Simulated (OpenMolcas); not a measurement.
# Cl⁵⁺: CASSCF and CASPT2 terms and fine-structure levels

Aim: the low terms and levels of Cl⁵⁺, with their order and spacing, then second-order correlation under several settings.

The numbers are computed with OpenMolcas 26.06 (state-averaged CASSCF and CASPT2, spin-orbit coupling by RASSI with atomic mean-field integrals), except any that are marked as measured or tabulated.

3 further runs of the same task are left out: 3 set aside as unsound or not needed.

## Step 1: What is computed

| Property | Result |
| --- | --- |
| Species | Cl⁵⁺ (chlorine, Z = 17, 12 electrons) |
| Basis | ANO-RCC-VTZP [5s4p2d1f], 34 functions |
| Scalar Hamiltonian | DKH2, point nucleus |
| Inactive shells | 1s 2s 2p |
| Active space | 2 electrons in 4 orbitals (3s 3p) |
| Some configurations of this space | 3p2, 3s 3p, 3s2 |
| Orbitals | optimised for each spin and parity, averaged over the low roots |

Outer shells as boxes (Hund's rule):

3p2
```
3p [↑ ][↑ ][  ]
```

3s 3p
```
3s [↑ ]
3p [↑ ][  ][  ]
```

3s2
```
3s [↑↓]
```

The work runs as a chain of OpenMolcas steps in one folder; each step below is one input file. Labels, J, g values, rates, χT and fits are worked out afterwards by a script from the matrices that RASSI stores.

## Step 2: Basis and integrals

Input file a.inp:

```
&GATEWAY
Coord
1

Cl 0.0 0.0 0.0
Basis=ANO-RCC-VTZP
Group=XYZ
NoMove
AngMom=0.0 0.0 0.0
AMFI
&SEWARD
```

What it wrote:

```text
Basis set label: CL.ANO-RCC...5S4P2D1F.

      Electronic valence basis set:
      ------------------
      Associated Effective Charge  17.000000 au
      Associated Actual Charge     17.000000 au
      Nuclear Model: Point charge

      Shell  nPrim  nBasis  Cartesian Spherical Contaminant
         s      17       5        X
         p      12       4        X
         d       5       2                 X
         f       4       1                 X
                  Relativistic Douglas-Kroll-Hess integrals:
                    - DKH order of Hamiltonian: 2
                    - DKH order of Properties : 0
                  Atomic mean-field integrals
```

## Step 3: Reference wave functions, triplets of even parity, 3 roots

Input file a.inp:

```
&RASSCF
FileOrb=start.orb
Symmetry=1
Spin=3
nActEl=2 0 0
Inactive=2 3
Ras2=1 3
CIRoot=3 3 1
SDav=3
CIMx=300
Iter=120 100
PrWF=0.3
OrbListing=Nothing
MaxOrb=0
Atom
>>> COPY $Project.JobIph JOB001
```

start.orb holds the contracted functions of the basis, ordered by shell, or the orbitals of the step before.

What it wrote (excerpt; [...] marks lines left out):

```text
[...]
      Number of active orbitals                  4
[...]
      Spin quantum number                      1.0
[...]
      Active orbitals                            1   3
[...]
      Number of CSFs                             3
      Number of root(s) required                 3
[...]
 ###    WARNING: Problems in orbital optimization.                           ###
 ###                                                                         ###
 ###                                                                         ###
[...]
      Convergence after  4 iterations
[...]
      Natural orbitals and occupation numbers for root  1
      sym 1:   0.000000
      sym 2:   0.000000   1.000000   1.000000
      Natural orbitals and occupation numbers for root  2
      sym 1:   0.000000
      sym 2:   1.000000   1.000000   0.000000
      Natural orbitals and occupation numbers for root  3
      sym 1:   0.000000
      sym 2:   1.000000   0.000000   1.000000
::    RASSCF root number  1 Total energy:   -452.78818343
::    RASSCF root number  2 Total energy:   -452.78818343
::    RASSCF root number  3 Total energy:   -452.78818343
```

The warning on the orbital optimisation comes with active orbitals that are nearly full or empty in all roots, whose rotations are then almost redundant.

## Step 4: Reference wave functions, singlets of even parity, 7 roots

Input file a.inp:

```
&RASSCF
FileOrb=start.orb
Symmetry=1
Spin=1
nActEl=2 0 0
Inactive=2 3
Ras2=1 3
CIRoot=7 7 1
SDav=7
CIMx=300
Iter=120 100
PrWF=0.3
OrbListing=Nothing
MaxOrb=0
Atom
>>> COPY $Project.JobIph JOB002
```

What it wrote (excerpt; [...] marks lines left out):

```text
[...]
      Number of active orbitals                  4
[...]
      Spin quantum number                      0.0
[...]
      Active orbitals                            1   3
[...]
      Number of CSFs                             7
      Number of root(s) required                 7
[...]
      Convergence after 10 iterations
[...]
      Natural orbitals and occupation numbers for root  1
      sym 1:   1.922401
      sym 2:   0.025866   0.025866   0.025866
      Natural orbitals and occupation numbers for root  2
      sym 1:   0.000000
      sym 2:   1.229229   0.695186   0.075585
      Natural orbitals and occupation numbers for root  3
      sym 1:   0.000000
      sym 2:   0.001789   0.956834   1.041377
::    RASSCF root number  1 Total energy:   -453.86949607
::    RASSCF root number  2 Total energy:   -452.70808216
[...]
::    RASSCF root number  4 Total energy:   -452.70808216
::    RASSCF root number  5 Total energy:   -452.70808216
::    RASSCF root number  6 Total energy:   -452.70808216
::    RASSCF root number  7 Total energy:   -452.53687471
```

## Step 5: CASSCF: triplets of odd parity, 3 roots

Input file a.inp:

```
&RASSCF
FileOrb=start.orb
Symmetry=2
Spin=3
nActEl=2 0 0
Inactive=2 3
Ras2=1 3
CIRoot=3 3 1
SDav=3
CIMx=300
Iter=120 100
PrWF=0.3
OrbListing=Nothing
MaxOrb=0
Atom
>>> COPY $Project.JobIph JOB003
```

What it wrote (excerpt; [...] marks lines left out):

```text
[...]
      Number of active orbitals                  4
[...]
      Spin quantum number                      1.0
[...]
      Active orbitals                            1   3
[...]
      Number of CSFs                             3
      Number of root(s) required                 3
[...]
      Convergence after  4 iterations
[...]
      Natural orbitals and occupation numbers for root  1
      sym 1:   1.000000
      sym 2:   0.000000  -0.000000   1.000000
      Natural orbitals and occupation numbers for root  2
      sym 1:   1.000000
      sym 2:   0.000000   1.000000  -0.000000
      Natural orbitals and occupation numbers for root  3
      sym 1:   1.000000
      sym 2:   1.000000   0.000000   0.000000
::    RASSCF root number  1 Total energy:   -453.42007603
::    RASSCF root number  2 Total energy:   -453.42007603
::    RASSCF root number  3 Total energy:   -453.42007603
```

## Step 6: CASSCF: singlets of odd parity, 3 roots

Edit a.inp of step 5 so:

```diff
@@ -3,3 +3,3 @@
 Symmetry=2
-Spin=3
+Spin=1
 nActEl=2 0 0
@@ -15,2 +15,2 @@
 Atom
->>> COPY $Project.JobIph JOB003
+>>> COPY $Project.JobIph JOB004
```

What it wrote (excerpt; [...] marks lines left out):

```text
[...]
      Number of active orbitals                  4
[...]
      Spin quantum number                      0.0
[...]
      Active orbitals                            1   3
[...]
      Number of CSFs                             3
      Number of root(s) required                 3
[...]
      Convergence after  6 iterations
[...]
      Natural orbitals and occupation numbers for root  1
      sym 1:   1.000000
      sym 2:   0.000000   1.000000  -0.000000
      Natural orbitals and occupation numbers for root  2
      sym 1:   1.000000
      sym 2:   0.000000  -0.000000   1.000000
      Natural orbitals and occupation numbers for root  3
      sym 1:   1.000000
      sym 2:   1.000000   0.000000   0.000000
::    RASSCF root number  1 Total energy:   -453.12305664
::    RASSCF root number  2 Total energy:   -453.12305664
::    RASSCF root number  3 Total energy:   -453.12305664
```

## Step 7: RASSI: spin-orbit coupling between the states

Input file a.inp:

```
&RASSI
NrOfJobIphs=4 3 7 3 3
1 2 3
1 2 3 4 5 6 7
1 2 3
1 2 3
IphNames
JOB001
JOB002
JOB003
JOB004
EJob
SpinOrbit
DIPRint=1.0
SOCoupling=1000.0
Subsets=2
MEES
Property=10
'ANGMOM' 1 'ANGMOM' 2 'ANGMOM' 3 'MLTPL  1' 1 'MLTPL  1' 2 'MLTPL  1' 3
'AMFI' 1 'AMFI' 2 'AMFI' 3 'MLTPL  2' 6
SOProperty=3
'ANGMOM' 1 'ANGMOM' 2 'ANGMOM' 3
```

What it wrote:

```text
SPIN-FREE ENERGIES:
  (Shifted by EMIN (a.u.) =       -453.8694960680)

 SF State       Relative EMIN(au)   Rel lowest level(eV)    D:o, cm**(-1)      L_eff

     4             0.0000000000        0.0000000000              0.0000         0.0
    11             0.4494200358       12.2293421806          98636.2967         1.0
    12             0.4494200358       12.2293421806          98636.2967         1.0
    13             0.4494200358       12.2293421806          98636.2967         1.0
    14             0.7464394293       20.3116516187         163824.5186         1.0
    15             0.7464394293       20.3116516187         163824.5186         1.0
    16             0.7464394293       20.3116516187         163824.5186         1.0
     2             1.0813126358       29.4240157865         237320.6921         1.0
     3             1.0813126358       29.4240157865         237320.6921         1.0
     1             1.0813126358       29.4240157865         237320.6921         1.0
     8             1.1614139044       31.6036823443         254900.8885         2.0
     9             1.1614139044       31.6036823443         254900.8885         2.0
     5             1.1614139044       31.6036823443         254900.8885         2.0
     6             1.1614139044       31.6036823443         254900.8885         2.0
     7             1.1614139044       31.6036823443         254900.8885         2.0
    10             1.3326213600       36.2624745463         292476.5817         0.0
     Dipole printing threshold changed to   1.00000000E+00

++ Dipole transition strengths (spin-free states):
   -----------------------------------------------
     for osc. strength at least  1.00000000E+00

  ( Max oscillator strength is only   0.46218785468047119      )
--
Eigenvalues of complex Hamiltonian:
   -----------------------------------
  (Shifted by EMIN (a.u.) =       -453.8694960680)

 SO State       Relative EMIN(au)   Rel lowest level(eV)    D:o, cm**(-1)     J-value

     1            -0.0000015635        0.0000000000              0.0000         0.0
     2             0.4446490032       12.0995583135          97589.5192        -0.0
     3             0.4469993051       12.1635132871          98105.3508         0.6
     4             0.4469993051       12.1635132871          98105.3508         1.0
     5             0.4469993051       12.1635132871          98105.3508         0.6
     6             0.4518055521       12.2942979312          99160.2001         1.1
     7             0.4518055521       12.2942979312          99160.2001         1.8
     8             0.4518055521       12.2942979312          99160.2001         1.3
     9             0.4518055521       12.2942979312          99160.2001         1.7
    10             0.4518055521       12.2942979312          99160.2001         1.8
    11             0.7464746436       20.3126523957         163832.5904         0.6
    12             0.7464746436       20.3126523957         163832.5904         0.9
    13             0.7464746436       20.3126523957         163832.5904         0.7
    14             1.0764601957       29.2920167072         236256.0478         0.0
    15             1.0789670273       29.3602310724         236806.2337         0.6
    16             1.0789670273       29.3602310724         236806.2337         1.0
    17             1.0789670273       29.3602310724         236806.2337         0.6
    18             1.0835190089       29.4840968015         237805.2782         1.3
    19             1.0835190089       29.4840968015         237805.2782         1.8
    20             1.0835190089       29.4840968015         237805.2782         1.1
    21             1.0835190089       29.4840968015         237805.2782         1.8
    22             1.0835190089       29.4840968015         237805.2782         1.7
    23             1.1615531398       31.6075136775         254931.7903         1.7
    24             1.1615531398       31.6075136775         254931.7903         1.2
    25             1.1615531398       31.6075136775         254931.7903         1.5
    26             1.1615531398       31.6075136775         254931.7903         1.8
    27             1.1615531398       31.6075136775         254931.7903         1.6
    28             1.3327841467       36.2669467421         292512.6524         0.0
Weights of the five most important spin-orbit-free states for each spin-orbit state.

 SO State  Total energy (au)           Spin-free states, spin, and weights
 -------------------------------------------------------------------------------------------------------
    1        -0.000002       4 0.0  1.0000    2 1.0  0.0000    1 1.0  0.0000    3 1.0  0.0000   10 0.0  0.0000
    2         0.444649      13 1.0  0.3333   11 1.0  0.3333   12 1.0  0.3333   14 0.0  0.0000   15 0.0  0.0000
    3         0.446999      13 1.0  0.4945   12 1.0  0.4803   11 1.0  0.0252   14 0.0  0.0001   15 0.0  0.0000
    4         0.446999      13 1.0  0.4852   11 1.0  0.4782   12 1.0  0.0365   15 0.0  0.0001   14 0.0  0.0000
    5         0.446999      11 1.0  0.4966   12 1.0  0.4831   13 1.0  0.0202   16 0.0  0.0001   15 0.0  0.0000
    6         0.451806      13 1.0  0.5590   11 1.0  0.3766   12 1.0  0.0644   16 0.0  0.0000   14 0.0  0.0000
    7         0.451806      13 1.0  0.5001   12 1.0  0.4796   11 1.0  0.0203   16 0.0  0.0000   15 0.0  0.0000
    8         0.451806      13 1.0  0.5952   11 1.0  0.2395   12 1.0  0.1652   14 0.0  0.0000   15 0.0  0.0000
    9         0.451806      11 1.0  0.5270   12 1.0  0.4642   13 1.0  0.0088   16 0.0  0.0000   15 0.0  0.0000
   10         0.451806      11 1.0  0.5031   12 1.0  0.4933   13 1.0  0.0036   14 0.0  0.0000   15 0.0  0.0000
   11         0.746475      16 0.0  0.9999   12 1.0  0.0001   11 1.0  0.0001   14 0.0  0.0000   15 0.0  0.0000
   12         0.746475      15 0.0  0.9999   13 1.0  0.0001   11 1.0  0.0001   12 1.0  0.0000   14 0.0  0.0000
```

Time for these steps: 9.8 s (1 thread, shared host).

The roots that group into whole terms:

```csv
configuration,term,E (cm-1)
3s2,1S,0.0
3s 3p,3P*,98636
3s 3p,1P*,163825
3p2,3P,237321
3p2,1D,254901
3p2,1S,292477
```

Levels with spin-orbit coupling, from the RASSI matrices grouped by J:

| Configuration | Term | J | E (cm-1) | g | Leading % |
| --- | --- | --- | --- | --- | --- |
| 3s2 | 1S | 0 | 0.0 |  | 100 |
| 3s 3p | 3P* | 0 | 97590 |  | 100 |
| 3s 3p | 3P* | 1 | 98105 | 1.501 | 100 |
| 3s 3p | 3P* | 2 | 99160 | 1.501 | 100 |
| 3s 3p | 1P* | 1 | 163833 | 1.000 | 100 |
| 3p2 | 3P | 0 | 236256 |  | 100 |
| 3p2 | 3P | 1 | 236806 | 1.501 | 100 |
| 3p2 | 3P | 2 | 237805 | 1.500 | 100 |
| 3p2 | 1D | 2 | 254932 | 1.001 | 100 |
| 3p2 | 1S | 0 | 292513 |  | 100 |

Orbitals of the lowest block:

```csv
shell,space,energy (hartree),mean occupation,⟨r²⟩ (bohr²)
1s,inactive,-108.5746,2.000,0.0111
2s,inactive,-13.8024,2.000,0.228
2p,inactive,-11.2325,6.000,0.201
3s,RAS2,,0.286,2.00
3p,RAS2,,1.714,2.26
```

Transitions at CASSCF energies (vacuum wavelengths; branching counts decays inside the model space alone):

```
      upper        lower  type  λ (nm)   A (s-1)  branching %
    3p2 1D2      3s2 1S0    E2   39.23  7.63e+03          0.0
    3p2 3P2      3s2 1S0    E2   42.05  1.11e+01          0.0
    3p2 1S0  3s 3p 3P* 1    E1   51.44  2.07e+06          0.0
3s 3p 1P* 1      3s2 1S0    E1   61.04  8.27e+09        100.0
    3p2 1D2  3s 3p 3P* 1    E1   63.76  9.80e+05          0.1
    3p2 1D2  3s 3p 3P* 2    E1    64.2  1.23e+07          0.7
    3p2 3P2  3s 3p 3P* 1    E1   71.58  1.66e+09         25.5
    3p2 3P1  3s 3p 3P* 0    E1   71.83  2.19e+09         33.9
    3p2 3P1  3s 3p 3P* 1    E1    72.1  1.63e+09         25.1
    3p2 3P2  3s 3p 3P* 2    E1   72.13  4.86e+09         74.5
    3p2 3P0  3s 3p 3P* 1    E1   72.38  6.43e+09        100.0
    3p2 3P1  3s 3p 3P* 2    E1   72.65  2.65e+09         41.0
    3p2 1S0  3s 3p 1P* 1    E1   77.71  9.22e+09        100.0
3s 3p 3P* 1      3s2 1S0    E1   101.9  1.80e+05        100.0
    3p2 1D2  3s 3p 1P* 1    E1   109.8  1.87e+09         99.3
    3p2 3P2  3s 3p 1P* 1    E1   135.2  1.36e+06          0.0
    3p2 3P1  3s 3p 1P* 1    E1     137  2.78e+04          0.0
    3p2 3P0  3s 3p 1P* 1    E1   138.1  5.59e+05          0.0
3s 3p 1P* 1  3s 3p 3P* 0    M1     151  6.18e-01          0.0
3s 3p 1P* 1  3s 3p 3P* 2    M1   154.6  7.18e-01          0.0
    3p2 1S0      3p2 3P1    M1   179.5  5.95e+00          0.0
    3p2 1S0      3p2 1D2    E2   266.1  6.59e+01          0.0
```

(Part 1 of 4 ends here.)

Cost: 6 timed runs behind this took 1.4 to 9.8 s of wall time each (median 1.8 s), on one thread (processor not recorded).
